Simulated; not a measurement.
# Cd: what changed settings do, part 2 of 2

The task: vary one input for Cd at random, run each variation, and where one fails, undo its changes one group at a time.

DFT PBE, scalar-relativistic, plane waves, PAW for the reference; the trials change it, as their inputs show. Earlier steps stand in the parts before.

These settings were drawn at random to show what each does; none of the numbers is a converged property of the crystal.

The input of step 2, to which the differences refer:

```yaml
crystal:
  lattice:
    - [2.9788725081, 0.0, 0.0]
    - [-1.489436254, 2.5797792666, 0.0]
    - [0.0, 0.0, 5.61765]
  atoms:
    - { symbol: Cd, position: [0.3333333333, 0.6666666667, 0.25] }
    - { symbol: Cd, position: [0.6666666667, 0.3333333333, 0.75] }
basis:
  ecutwfc: 420
kpoints:
  mp_grid: { grid: [6, 6, 4] }
hamiltonian:
  xc: pbe
scf:
  occupations: { method: gaussian, width: 0.1 }
output:
  forces: true
  stress: true
  eigenvalues: true
```

### 6 Trial 4

Edit input.yaml of step 2 so:

```diff
@@ -14,4 +14,8 @@
   xc: pbe
+  dispersion: rvv10
+  pseudopotentials: { kind: nc, frozen_core: stored }
 scf:
   occupations: { method: gaussian, width: 0.1 }
+  convergence: { dr2_threshold: "1e-5 eV" }
+  max_iter: 78
 output:
@@ -20 +24,4 @@
   eigenvalues: true
+magnetization:
+  spin_polarized: true
+  per_species: { Gd: 2.0 }
```

Command:

```sh
$ dft run input.yaml --threads 1 --pin off --max-ram 1331MiB --backend cpu --events-out ev --progress --plain --runs-dir out
```

Standard output:

```text
Error: inconsistent input (hamiltonian.dispersion, hamiltonian.xc): `dispersion: rvv10` has no transferable b for PBE exchange — Sabatini et al. (2013) fitted b=6.3 to rPW86, and the PBE refits of Peng & Perdew (2017) are task-dependent (b=6.6 S22 / b=10.0 layered). Use `xc: {exchange: rpw86, correlation: pbe}` for the original rVV10 or `xc: r2scan` for the r²SCAN+rVV10 pairing
```

Run time: 0.03 s. Hardware: 1 thread, shared host; peak memory 0.05 GiB.

The program refuses the input.

### 7 Trial 4, with the dispersion correction set back

Edit input.yaml of step 6 so:

```diff
@@ -14,3 +14,2 @@
   xc: pbe
-  dispersion: rvv10
   pseudopotentials: { kind: nc, frozen_core: stored }
```

Command:

```sh
$ dft run input.yaml --threads 1 --pin off --max-ram 1331MiB --backend cpu --events-out ev --progress --plain --runs-dir out
```

Standard output:

```text
Error: inconsistent input (hamiltonian.pseudopotentials.frozen_core, hamiltonian.pseudopotentials.kind): the key says how the frozen core of a PAW file is taken — remove the key, or set kind: paw or paw_fr
```

It took 0.02 s on 1 thread, shared host; peak memory 0.05 GiB.

The program refuses the input.

### 8 Trial 4, with the potentials set back

Edit input.yaml of step 7 so:

```diff
@@ -14,3 +14,2 @@
   xc: pbe
-  pseudopotentials: { kind: nc, frozen_core: stored }
 scf:
```

Command:

```sh
$ dft run input.yaml --threads 1 --pin off --max-ram 1331MiB --backend cpu --events-out ev --progress --plain --runs-dir out
```

Standard output, cut to the lines that bear on the results:

```text
Warning: scf.convergence.dr2_threshold = 1e-5 eV is looser than this run's default, which is 1e-7 eV or tighter. The error in the forces grows as the threshold's square root, so leave the key out unless less accurate forces are enough
Warning: output.stress: scf.convergence.dr2_threshold = 1e-5 eV is looser than the 2e-10 eV advised for a printed stress (1e-10 eV for each atom of the cell: 2). What an SCF threshold leaves in a stress goes as its square root, and in the free energy as the threshold itself, and one [...]
Warning: RAYON_NUM_THREADS=1 ignored (pool sized by the plan → 1); use --threads N
[...]
Pseudopotentials: kind: paw
Pseudopotential: Cd, paw, valence charge 20, recommended cutoff 420 eV (normal), Cd.paw
Functional definition: PBE
[...]
Crystal: 2 atoms, lattice volume = 43.171 Å³
Basis set: ecut = 420 eV, 835 PW (Γ), exchange–correlation on 40×40×80 points (8 copies of the dense FFT grid, shifted against one another)
Bands: 24, of which v1, the nominal top of the filled ones, is band 20 counted from 1 (19 counted from 0)
Symmetry: 24 space group operations
[...]
spin=Collinear: Resta preconditioning applied to the charge; magnetization (m = ρ↑ − ρ↓) channel mixes plain (no charge-response kernel on spin).
[...]
SCF iter   6: F=-16508.860307 eV  HF=-16508.860306 eV  |F-HF|=1.73e-7  |Δ(HF+E_count)|=   4.78e-6  Δρ=2.19e-5 (↑2.19e-5 ↓2.19e-5)  dr2=6.50e-7  dr2_m=0.00e0  M=0.000 μB ∫|m|=0.000 μB  ethr=1.63e-8  ⟨swp⟩=5.1  Hψ=1873  notcnv=0
[...]
SCF converged after 6 iterations
Magnetization: 0.0000 μB (20.0000 up, 20.0000 down)
Absolute magnetization: 0.0000 μB (∫|ρ↑−ρ↓|)
Spin contamination: 0.0000 ħ² per cell (⟨S²⟩ above its minimum at these occupations)
Per-site moments (μB) at R_I (Å): [(0.0, 1.2287849095794219), (0.0, 1.2287849095794219)]
Free energy (F): -16508.860307 eV
[...]
E sigma→0 (E₀):  -16508.858640 eV
Entropy (-TS):   -0.003334 eV (-1.667 meV/atom)
Fermi energy:    15.009169 eV
[...]
--- Forces (eV/Å), atoms counted from 1 ---
  atom   1  Cd    -0.00000000    -0.00000000     0.00000000
  atom   2  Cd     0.00000000     0.00000000    -0.00000000
[...]
--- Stress (GPa, compression-positive) ---
        4.146228       0.000000       0.000000
        0.000000       4.146228       0.000000
        0.000000       0.000000       3.483437
  P = ⅓ Tr σ = 3.9253 GPa (39.253 kbar)
--- Band table (eV; the first three rows and the last of 42) ---
[... band rows left out ...]
[...]
```

It took 2.2 s on 1 thread of an Arm CPU, shared host; peak memory 0.32 GiB.

The run converges in 6 SCF iterations on 21 irreducible k-points: the reference's energy to 0.01 meV per atom, pressure 3.93 GPa, no gap on the mesh, cell moment 0.00 μB. It warns that the SCF threshold is loose for the forces; that no starting moments were given; that the typed SCF threshold is loose for the stress.

### 9 Trial 5

Edit input.yaml of step 2 so:

```diff
@@ -13,3 +13,3 @@
 hamiltonian:
-  xc: pbe
+  xc: rpbe
 scf:
@@ -20 +20,2 @@
   eigenvalues: true
+  dos: { projected: true }
```

Command:

```sh
$ dft run input.yaml --threads 1 --pin off --max-ram 1331MiB --backend cpu --events-out ev --progress --plain --runs-dir out
```

Standard output, cut to the lines that bear on the results:

```text
Warning: RAYON_NUM_THREADS=1 ignored (pool sized by the plan → 1); use --threads N
[...]
Pseudopotentials: kind: paw
Pseudopotential: Cd, paw, valence charge 20, recommended cutoff 420 eV (normal), Cd.paw
Functional definition: RPBE
[...]
Crystal: 2 atoms, lattice volume = 43.171 Å³
Basis set: ecut = 420 eV, 835 PW (Γ), exchange–correlation on 40×40×80 points (8 copies of the dense FFT grid, shifted against one another)
Bands: 24, of which v1, the nominal top of the filled ones, is band 20 counted from 1 (19 counted from 0)
Symmetry: 24 space group operations
Space group: P63/mmc (ITA 194), of the structure as read, at distance tolerance 3.5e-5 Å
k-points: 21 of 144
[...]
SCF iter   1: F=—  HF=-16525.273145 eV  |F-HF|=—  |Δ(HF+E_count)|=         —  Δρ=4.53e-3  dr2=7.79e-3  ethr=1.77e-3  ⟨swp⟩=5.3  Hψ=1913  notcnv=0
[...]
SCF iter   6: F=-16525.271025 eV  HF=-16525.271025 eV  |F-HF|=5.57e-10  |Δ(HF+E_count)|=   2.70e-8  Δρ=2.36e-6  dr2=1.09e-9  ethr=9.90e-11  ⟨swp⟩=2.2  Hψ=1641  notcnv=0
[...]
SCF converged after 6 iterations
Free energy (F): -16525.271025 eV
[...]
E sigma→0 (E₀):  -16525.269254 eV
Entropy (-TS):   -0.003543 eV (-1.772 meV/atom)
Fermi energy:    15.172439 eV
[...]
--- Forces (eV/Å), atoms counted from 1 ---
  atom   1  Cd    -0.00000000    -0.00000000     0.00000000
  atom   2  Cd     0.00000000     0.00000000    -0.00000000
[...]
--- Stress (GPa, compression-positive) ---
        7.085030       0.000000       0.000000
        0.000000       7.085030       0.000000
        0.000000       0.000000       5.679828
  P = ⅓ Tr σ = 6.6166 GPa (66.166 kbar)
--- Band table (eV; the first three rows and the last of 21) ---
  k-point 0: bands = ["-88.2899", "-88.2888", "-49.3450", "-49.3258", "-49.3170", "-49.3170", "-49.3150", "-49.3150", "4.9503", "5.2159", "5.5688", "5.5688", "5.6196", "5.6196", "6.0083", "6.0973", "6.0973", "6.3474", "6.3474", "11.8205", "11.8574", "25.2080", "28.5476", "29.6010"]
[...]
```

Wall time 2.5 s (1 thread of an Arm CPU, shared host); peak memory 0.34 GiB.

The run converges in 6 SCF iterations on 21 irreducible k-points: pressure 6.62 GPa, no gap on the mesh.

### 10 Trial 6

Edit input.yaml of step 2 so:

```diff
@@ -14,2 +14,3 @@
   xc: pbe
+  hubbard: { sites: [{ species: Cd, l: d, u: 3.6, j: 0.31 }] }
 scf:
```

Command:

```sh
$ dft run input.yaml --threads 1 --pin off --max-ram 1331MiB --backend cpu --events-out ev --progress --plain --runs-dir out
```

Standard output, cut to the lines that bear on the results:

```text
Warning: RAYON_NUM_THREADS=1 ignored (pool sized by the plan → 1); use --threads N
Cd: projections on atomic orbitals take those of the free atom [Ar 3d10] 4s2 4p6 4d10 5s2, of charge +0.00 (hamiltonian.pseudopotentials.projection_atoms); the dataset's partial waves leave at most 1.3e-5 of an orbital's norm unspanned inside its sphere
[...]
Pseudopotentials: kind: paw
Pseudopotential: Cd, paw, valence charge 20, recommended cutoff 420 eV (normal), Cd.paw
Functional definition: PBE
[...]
Crystal: 2 atoms, lattice volume = 43.171 Å³
Basis set: ecut = 420 eV, 835 PW (Γ), exchange–correlation on 40×40×80 points (8 copies of the dense FFT grid, shifted against one another)
Bands: 24, of which v1, the nominal top of the filled ones, is band 20 counted from 1 (19 counted from 0)
Symmetry: 24 space group operations
Space group: P63/mmc (ITA 194), of the structure as read, at distance tolerance 3.5e-5 Å
k-points: 21 of 144
[...]
SCF converged after 7 iterations
Free energy (F): -16508.800364 eV
[...]
E sigma→0 (E₀):  -16508.798735 eV
Entropy (-TS):   -0.003258 eV (-1.629 meV/atom)
Fermi energy:    14.998920 eV
[...]
--- DFT+U+J on-site energies (Liechtenstein; fll double counting; per corrected site; eV) ---
  site 0 (l=d): U=3.6000  J=0.3100  Tr N=9.9837  E_int=155.291319  E_dc=155.264492  E_U=0.026827
  site 1 (l=d): U=3.6000  J=0.3100  Tr N=9.9837  E_int=155.291319  E_dc=155.264492  E_U=0.026827
--- Forces (eV/Å), atoms counted from 1 ---
  atom   1  Cd    -0.00000000    -0.00000000     0.00000000
  atom   2  Cd     0.00000000     0.00000000    -0.00000000
[...]
--- Stress (GPa, compression-positive) ---
        4.792588       0.000000       0.000000
        0.000000       4.792588       0.000000
        0.000000       0.000000       3.929819
  P = ⅓ Tr σ = 4.5050 GPa (45.050 kbar)
--- Band table (eV; the first three rows and the last of 21) ---
[... band rows left out ...]
[...]
Occupation matrices written to <dir>
```

Wall time 3 s (1 thread of an Arm CPU, shared host); peak memory 0.32 GiB.

The run converges in 7 SCF iterations on 21 irreducible k-points: pressure 4.50 GPa, no gap on the mesh. It warns that the count of filled bands differs between k-points. Under a U the state reached may not be the lowest.

### 11 The trials side by side

The summary covers parts 1 to 2.

| trial | keys drawn | first outcome | set back | last run, energy against the reference (per atom) | its CPU time |
| --- | --- | --- | --- | --- | --- |
| 1 | the charge, the wavefunction cutoff, the k-points, the occupations, the density cutoff, the task, the functional | converged | none | n/a | 17 s |
| 2 | the dispersion correction, the k-points, the occupations, the outputs asked, the spin settings, the functional, the grid and accuracy keys | converged | none | n/a | 13 s |
| 3 | the band count, the SCF limits, the k-points, the potentials, the functional | converged | none | n/a | 6.7 s |
| 4 | the dispersion correction, the SCF limits, the potentials, the spin settings | refused | the dispersion correction, the potentials | 0.00 meV | 2.2 s |
| 5 | the task, the functional | converged | none | n/a | 2.4 s |
| 6 | the Hubbard term | converged | none | n/a | 3 s |

Of the 6 drawn inputs in this table 5 converged at once. Energies (at zero smearing) are compared only where functional, U, dispersion, potentials, charge, fields and number of atoms are the reference's. Settings here are deliberately varied, not converged.
